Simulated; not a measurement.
# SiAsH₃+ (quartet): one geometry, many settings

Aim: run SiAsH₃+ (quartet) at one geometry under a spread of methods and options, and see what each costs and gives.

Computed with an electronic-structure code, Gaussian basis. Level: the settings change from run to run.

22 further runs of the same task are left out: 8 that didn't finish, 14 set aside as unsound or not needed.

**1. The geometry**

The geometry is a PBE0/def2-TZVP stationary point (not a proven minimum) of the parent state, kept for this charge and spin. No spin-orbit coupling is included. The filled d shell of As may be among the frozen orbitals whatever the setting's name suggests; the logs give the count.

5 atoms, charge 1, spin multiplicity 4.

Atoms are counted from 1 here; the program's logs count them from 0.

Bond lengths: Si1–As2 2.358 Å, Si1–H3 1.494 Å, Si1–H4 1.494 Å, As2–H5 1.526 Å. Angles: As2–Si1–H3 110.1°, As2–Si1–H4 110.1°, H3–Si1–H4 107.4°, Si1–As2–H5 94.0°.

**2. CASSCF(5,4)/STO-3G**

Input file in.yaml:

```yaml
crystal:
  periodic: [false, false, false]
  atoms:
    - {symbol: Si, position_ang: [0.000000, -0.118182, 1.675460]}
    - {symbol: As, position_ang: [0.000000, 0.048814, -0.676359]}
    - {symbol: H, position_ang: [-1.203885, 0.563494, 2.239718]}
    - {symbol: H, position_ang: [1.203884, 0.563498, 2.239718]}
    - {symbol: H, position_ang: [0.000003, -1.462319, -0.890139]}
basis:
  gaussian: {orbitals: STO-3G}
total_charge: 1
magnetization: {spin_polarized: false, initial_magnetization: 3}
correlation: {active_space: {window: {electrons: 5, orbitals: 4}}}
```

Command:

```
$ dft run in.yaml --threads 1 --pin off --events-out ev --progress --plain --max-ram 2393MiB
```

The log of the run:

```text
Functional definition: HF
  name "HF"
  cite "Fock, Z. Phys. 61, 126 (1930) doi:10.1007/BF01340294"
  parent pbe
  exchange = exact_x
  correlation = 0
307 factors; integrals over basis functions are off by at most 5.2e-5 eV
mean field evaluation 1: about -67928.5041 eV, gradient 6.4e0 eV
mean field evaluation 2: about -67928.5147 eV, gradient 6.3e0 eV
mean field evaluation 4: about -67929.1807 eV, gradient 6.4e-1 eV
mean field evaluation 8: about -67929.1932 eV, gradient 3.4e-3 eV
mean field -67929.19323186 eV, -2496.3518072099 hartree, gradient 3.8e-6 eV, S^2 3.750000; 0 other end points of the search recorded, 0 dependent functions left out
reference -67929.19323186 eV, -2496.3518072099 hartree; 26, 23 occupied and 4, 7 virtual orbitals, 307 factors
state -67929.19323186 eV, -2496.3518072099 hartree
Total energy: -67929.19323186 eV, -2496.3518072099 hartree
```

It took 0.27 s on 1 thread of Arm Neoverse V2, shared host.

From the report: 4 determinants; active occupations 2.00, 1.00, 1.00, 1.00. With so small a space the active step adds no correlation: the energy is the mean field's.

**3. MP2 on ROHF/STO-3G**

Changes to in.yaml since step 2:

```diff
@@ -12,2 +12,2 @@
 magnetization: {spin_polarized: false, initial_magnetization: 3}
-correlation: {active_space: {window: {electrons: 5, orbitals: 4}}}
+correlation: {method: mp2, electrons: outside_noble_gas}
```

Launched as before.

The log of the run:

```text
Functional definition: HF
  name "HF"
  cite "Fock, Z. Phys. 61, 126 (1930) doi:10.1007/BF01340294"
  parent pbe
  exchange = exact_x
  correlation = 0
307 factors; integrals over basis functions are off by at most 5.2e-5 eV
mean field evaluation 1: about -67928.5041 eV, gradient 6.4e0 eV
mean field evaluation 2: about -67928.5147 eV, gradient 6.3e0 eV
mean field evaluation 4: about -67929.1807 eV, gradient 6.4e-1 eV
mean field evaluation 8: about -67929.1932 eV, gradient 3.4e-3 eV
mean field -67929.19323186 eV, -2496.3518072099 hartree, gradient 3.8e-6 eV, S^2 3.750000; 0 other end points of the search recorded, 0 dependent functions left out
mean field evaluation 16: about -67929.2168 eV, gradient 6.1e-1 eV
19 core orbitals not correlated: weight in the atoms' cores, before any rotation towards them, 0.996 or more for the frozen orbitals, at most 0.001 for the correlated occupied ones
reference -67929.19323186 eV, -2496.3518072099 hartree; 7, 4 occupied and 4, 7 virtual orbitals, 307 factors
second order -1.26508206 eV of doubles, -0.01530103 eV of singles
Total energy: -67930.47361496 eV, -2496.3988604209 hartree
```

It took 0.21 s on 1 thread of Arm Neoverse V2, shared host.

**4. MP2 on ROHF/cc-pVDZ**

Changes to in.yaml since step 3:

```diff
@@ -9,3 +9,3 @@
 basis:
-  gaussian: {orbitals: STO-3G}
+  gaussian: {orbitals: cc-pVDZ}
 total_charge: 1
```

Same command.

The log of the run:

```text
Functional definition: HF
  name "HF"
  cite "Fock, Z. Phys. 61, 126 (1930) doi:10.1007/BF01340294"
  parent pbe
  exchange = exact_x
  correlation = 0
642 factors; integrals over basis functions are off by at most 1.3e-3 eV
mean field evaluation 1: about -68693.2294 eV, gradient 9.7e0 eV
mean field evaluation 2: about -68693.2489 eV, gradient 9.7e0 eV
mean field evaluation 4: about -68694.3142 eV, gradient 1.4e0 eV
mean field evaluation 8: about -68694.3464 eV, gradient 2.6e-1 eV
mean field -68694.34972933 eV, -2524.4707898503 hartree, gradient 2.7e-6 eV, S^2 3.750000; 0 other end points of the search recorded, 0 dependent functions left out
mean field evaluation 16: about -68693.3084 eV, gradient 8.6e0 eV
19 core orbitals not correlated: weight in the atoms' cores, before any rotation towards them, 1.000 or more for the frozen orbitals, at most 0.000 for the correlated occupied ones
reference -68694.34972933 eV, -2524.4707898503 hartree; 7, 4 occupied and 34, 37 virtual orbitals, 642 factors
second order -4.09430788 eV of doubles, -0.07618169 eV of singles
Total energy: -68698.52021890 eV, -2524.6240525151 hartree
```

Wall time 1.1 s (1 thread of Arm Neoverse V2, shared host).

**5. HF/STO-3G**

Changes to in.yaml since step 4:

```diff
@@ -9,5 +9,7 @@
 basis:
-  gaussian: {orbitals: cc-pVDZ}
+  gaussian: {orbitals: STO-3G}
 total_charge: 1
-magnetization: {spin_polarized: false, initial_magnetization: 3}
-correlation: {method: mp2, electrons: outside_noble_gas}
+magnetization: {spin_polarized: true, initial_magnetization: 3}
+hamiltonian: {xc: hf}
+scf: {lower_state_search: light}
+output: {orbitals: {seedname: orbitals}}
```

The command is unchanged.

The log of the run:

```text
Functional definition: HF
  name "HF"
  cite "Fock, Z. Phys. 61, 126 (1930) doi:10.1007/BF01340294"
  parent pbe
  exchange = exact_x
  correlation = 0
307 factors; integrals over basis functions are off by at most 5.2e-5 eV
mean field evaluation 1: about -67928.4359 eV, gradient 6.1e0 eV
mean field evaluation 2: about -67928.4467 eV, gradient 6.1e0 eV
mean field evaluation 4: about -67929.1818 eV, gradient 1.1e0 eV
mean field evaluation 8: about -67929.2360 eV, gradient 7.9e-3 eV
mean field -67929.23596756 eV, -2496.3533777179 hartree, gradient 2.7e-5 eV, S^2 3.759706; 0 other end points of the search recorded, 0 dependent functions left out
reference -67929.23596756 eV, -2496.3533777179 hartree; 26, 23 occupied and 4, 7 virtual orbitals, 307 factors
Total energy: -67929.23596756 eV, -2496.3533777179 hartree
```

Run time: 0.15 s. Hardware: 1 thread of Arm Neoverse V2, shared host.

From the report: ⟨S²⟩ of the determinant 3.760 (pure quartet: 3.75).

**6. HF/def2-SVP**

Changes to in.yaml since step 5:

```diff
@@ -9,7 +9,6 @@
 basis:
-  gaussian: {orbitals: STO-3G}
+  gaussian: {orbitals: def2-SVP}
 total_charge: 1
-magnetization: {spin_polarized: true, initial_magnetization: 3}
+magnetization: {spin_polarized: false, initial_magnetization: 3}
 hamiltonian: {xc: hf}
-scf: {lower_state_search: light}
 output: {orbitals: {seedname: orbitals}}
```

The command is unchanged.

The log of the run:

```text
Functional definition: HF
  name "HF"
  cite "Fock, Z. Phys. 61, 126 (1930) doi:10.1007/BF01340294"
  parent pbe
  exchange = exact_x
  correlation = 0
639 factors; integrals over basis functions are off by at most 1.1e-3 eV
mean field evaluation 1: about -68683.9693 eV, gradient 9.9e0 eV
mean field evaluation 2: about -68683.9702 eV, gradient 9.9e0 eV
mean field evaluation 4: about -68685.0117 eV, gradient 1.5e0 eV
mean field evaluation 8: about -68685.0430 eV, gradient 1.5e-1 eV
mean field evaluation 16: about -68681.9436 eV, gradient 7.7e0 eV
mean field -68685.04394923 eV, -2524.1288087392 hartree, gradient 2.4e-5 eV, S^2 3.750000; 1 other end points of the search recorded, 0 dependent functions left out
reference -68685.04394923 eV, -2524.1288087392 hartree; 26, 23 occupied and 39, 42 virtual orbitals, 639 factors
Total energy: -68685.04394923 eV, -2524.1288087392 hartree
```

Run time: 0.84 s. Hardware: 1 thread of Arm Neoverse V2, shared host.

**7. NEVPT4(SD)(11,7)/STO-3G**

Changes to in.yaml since step 6:

```diff
@@ -9,6 +9,5 @@
 basis:
-  gaussian: {orbitals: def2-SVP}
+  gaussian: {orbitals: STO-3G}
 total_charge: 1
 magnetization: {spin_polarized: false, initial_magnetization: 3}
-hamiltonian: {xc: hf}
-output: {orbitals: {seedname: orbitals}}
+correlation: {method: fic_nevpt4_sd, electrons: outside_noble_gas, active_space: {window: {electrons: 11, orbitals: 7}, states: [{multiplicity: 4, weights: [0.5, 1]}], root: 1}}
```

The command is unchanged.

The log of the run:

```text
Functional definition: HF
  name "HF"
  cite "Fock, Z. Phys. 61, 126 (1930) doi:10.1007/BF01340294"
  parent pbe
  exchange = exact_x
  correlation = 0
425 factors; integrals over basis functions are off by at most 4.3e-8 eV
mean field evaluation 1: about -67928.5072 eV, gradient 6.4e0 eV
mean field evaluation 2: about -67928.5150 eV, gradient 6.3e0 eV
mean field evaluation 4: about -67929.1804 eV, gradient 6.4e-1 eV
mean field evaluation 8: about -67929.1934 eV, gradient 4.4e-3 eV
mean field -67929.19337258 eV, -2496.3518123812 hartree, gradient 4.9e-6 eV, S^2 3.750000; 0 other end points of the search recorded, 0 dependent functions left out
reference -67929.19337258 eV, -2496.3518123812 hartree; 26, 23 occupied and 4, 7 virtual orbitals, 425 factors
state -67929.10414244 eV, -2496.3485332341 hartree
state -67926.05183357 eV, -2496.2363629521 hartree
state -67929.10414244 eV, -2496.3485332341 hartree; corrected -67930.99686258 eV, -2496.4180894162 hartree
state -67926.05183357 eV, -2496.2363629521 hartree; corrected -67928.10703435 eV, -2496.3118901877 hartree
Total energy: -67928.10703435 eV, -2496.3118901877 hartree
```

It took 0.81 s on 1 thread of Arm Neoverse V2, shared host.

From the report: 20 determinants; active occupations (of the averaged states) 2.00, 2.00, 2.00, 1.67, 1.33, 1.00, 1.00.

**8. BCCD on ROHF/cc-pVDZ**

Changes to in.yaml since step 7:

```diff
@@ -9,5 +9,6 @@
 basis:
-  gaussian: {orbitals: STO-3G}
+  gaussian: {orbitals: cc-pVDZ}
 total_charge: 1
 magnetization: {spin_polarized: false, initial_magnetization: 3}
-correlation: {method: fic_nevpt4_sd, electrons: outside_noble_gas, active_space: {window: {electrons: 11, orbitals: 7}, states: [{multiplicity: 4, weights: [0.5, 1]}], root: 1}}
+correlation: {method: bccd, electrons: outside_noble_gas}
+scf: {omitted_lower_state_checks: [cluster_reference]}
```

The command is unchanged.

The log of the run (excerpt; [...] marks lines left out):

```text
Functional definition: HF
  name "HF"
  cite "Fock, Z. Phys. 61, 126 (1930) doi:10.1007/BF01340294"
  parent pbe
[...]
642 factors; integrals over basis functions are off by at most 1.3e-3 eV
[...]
mean field -68694.34972933 eV, -2524.4707898503 hartree, gradient 2.7e-6 eV, S^2 3.750000; 0 other end points of the search recorded, 0 dependent functions left out
19 core orbitals not correlated: weight in the atoms' cores, before any rotation towards them, 1.000 or more for the frozen orbitals, at most 0.000 for the correlated occupied ones
reference -68694.34972933 eV, -2524.4707898503 hartree; 7, 4 occupied and 34, 37 virtual orbitals, 642 factors
second order -4.09430788 eV of doubles, -0.07618169 eV of singles
cycle   1  -4.94386384 eV  change   -7.7e-1 eV  update   7.1e-2
[...]
cycle  12  -5.24321821 eV  change   -1.8e-6 eV  update   1.1e-5
Total energy: -68699.59294755 eV, -2524.6634745657 hartree
Checks for a lower state left out: cluster_reference
```

It took 1.5 s on 1 thread of Arm Neoverse V2, shared host.

From the report: correlation -5.2432 eV; largest double amplitude 0.05.

**9. HF/6-31G**

Changes to in.yaml since step 8:

```diff
@@ -9,6 +9,6 @@
 basis:
-  gaussian: {orbitals: cc-pVDZ}
+  gaussian: {orbitals: 6-31G}
 total_charge: 1
 magnetization: {spin_polarized: false, initial_magnetization: 3}
-correlation: {method: bccd, electrons: outside_noble_gas}
-scf: {omitted_lower_state_checks: [cluster_reference]}
+hamiltonian: {xc: hf}
+output: {orbitals: {seedname: orbitals}}
```

Launched as before.

The log of the run:

```text
Functional definition: HF
  name "HF"
  cite "Fock, Z. Phys. 61, 126 (1930) doi:10.1007/BF01340294"
  parent pbe
  exchange = exact_x
  correlation = 0
486 factors; integrals over basis functions are off by at most 3.3e-4 eV
mean field evaluation 1: about -68683.0751 eV, gradient 8.3e0 eV
mean field evaluation 2: about -68683.1680 eV, gradient 8.5e0 eV
mean field evaluation 4: about -68684.0326 eV, gradient 7.8e-1 eV
mean field evaluation 8: about -68684.0516 eV, gradient 2.0e-1 eV
mean field -68684.05259225 eV, -2524.0923770423 hartree, gradient 2.9e-5 eV, S^2 3.750000; 0 other end points of the search recorded, 0 dependent functions left out
reference -68684.05259225 eV, -2524.0923770423 hartree; 26, 23 occupied and 22, 25 virtual orbitals, 486 factors
Total energy: -68684.05259225 eV, -2524.0923770423 hartree
```

Wall time 0.48 s (1 thread of Arm Neoverse V2, shared host).

**10. BCCD(T)/STO-3G**

Changes to in.yaml since step 9:

```diff
@@ -9,6 +9,7 @@
 basis:
-  gaussian: {orbitals: 6-31G}
+  gaussian: {orbitals: STO-3G}
 total_charge: 1
-magnetization: {spin_polarized: false, initial_magnetization: 3}
-hamiltonian: {xc: hf}
-output: {orbitals: {seedname: orbitals}}
+magnetization: {spin_polarized: true, initial_magnetization: 3}
+hamiltonian: {xc: {name: PBE}}
+correlation: {method: bccd_t, electrons: valence}
+output: {forces: true}
```

Same command.

The log of the run (excerpt; [...] marks lines left out):

```text
Functional definition: PBE
  name "PBE"
  cite "Perdew, Burke & Ernzerhof, Phys. Rev. Lett. 77, 3865 (1996) doi:10.1103/PhysRevLett.77.3865"
  parent pbe
[...]
307 factors; integrals over basis functions are off by at most 5.2e-5 eV
[...]
mean field -67962.66572127 eV, -2497.5818985072 hartree, gradient 5.4e-6 eV, S^2 3.751824; 4 other end points of the search recorded, 0 dependent functions left out
14 core orbitals not correlated: weight in the atoms' cores, before any rotation towards them, 0.999 or more for the frozen orbitals, at most 0.000 for the correlated occupied ones
reference -67928.53699898 eV, -2496.3276910963 hartree; 12, 9 occupied and 4, 7 virtual orbitals, 307 factors
second order -1.39018741 eV of doubles, -0.30155140 eV of singles
cycle   1  -2.18320366 eV  change   -4.9e-1 eV  update   6.4e-2
[...]
cycle  14  -2.44071866 eV  change    2.1e-6 eV  update   9.6e-7
perturbative correction -0.01930479 eV, -0.0007094379 hartree
[...]
Total energy: -67930.99702243 eV, -2496.4180952907 hartree
Atom 0 at     0.000000    -0.118182     1.675460 Å, force    -0.000002     0.966065     2.640437 eV/Å
Atom 1 at     0.000000     0.048814    -0.676359 Å, force     0.000002    -0.960130    -0.357329 eV/Å
Atom 2 at    -1.203885     0.563494     2.239718 Å, force     0.363576    -0.359019    -0.736300 eV/Å
Atom 3 at     1.203884     0.563498     2.239718 Å, force    -0.363575    -0.359020    -0.736300 eV/Å
Atom 4 at     0.000003    -1.462319    -0.890139 Å, force    -0.000001     0.712104    -0.810507 eV/Å
Dipole moment:     0.000000    -0.123170     0.041251 e Å
```

Wall time 3.5 s (1 thread of Arm Neoverse V2, shared host).

From the report: ⟨S²⟩ of the determinant 3.752 (pure quartet: 3.75); correlation -2.4600 eV; largest double amplitude 0.07.

**11. The runs in one table**

Where basis and cores are those of an earlier UCCSDT(Q)/cc-pVDZ run (-68699.7845 eV), and the state is the same kind, the miss against it is given.

| level | correlated | functions | energy (eV) | from UCCSDT(Q) (meV) | time |
| --- | --- | --- | --- | --- | --- |
| CASSCF(5,4)/STO-3G |  | 30 | -67929.1932 |  | 0.27 s |
| MP2 on ROHF/STO-3G | outside noble gas | 30 | -67930.4736 |  | 0.21 s |
| MP2 on ROHF/cc-pVDZ | outside noble gas | 60 | -68698.5202 | 1264.3 | 1.1 s |
| HF/STO-3G |  | 30 | -67929.2360 |  | 0.15 s |
| HF/def2-SVP |  | 65 | -68685.0439 |  | 0.84 s |
| NEVPT4(SD)(11,7)/STO-3G (excited root 1 of an average) | outside noble gas | 30 | -67928.1070 |  | 0.81 s |
| BCCD on ROHF/cc-pVDZ | outside noble gas | 60 | -68699.5929 | 191.5 | 1.5 s |
| HF/6-31G |  | 48 | -68684.0526 |  | 0.48 s |
| BCCD(T)/STO-3G (on PBE orbitals) | valence | 30 | -67930.9970 |  | 3.5 s |

**12. Outcome**

```
quantity                                    value
    runs                                        9
quickest                        HF/STO-3G, 0.15 s
 slowest  BCCD(T)/STO-3G (on PBE orbitals), 3.5 s
```

What this shows: Total energies in different bases, with other cores or another treatment of relativity can't be set against each other. BCCD(T)/STO-3G (on PBE orbitals) took 23 times as long as HF/STO-3G; the jobs differ in more than the method. Among the correlated runs with a miss given, it spans +192 to +1264 meV.
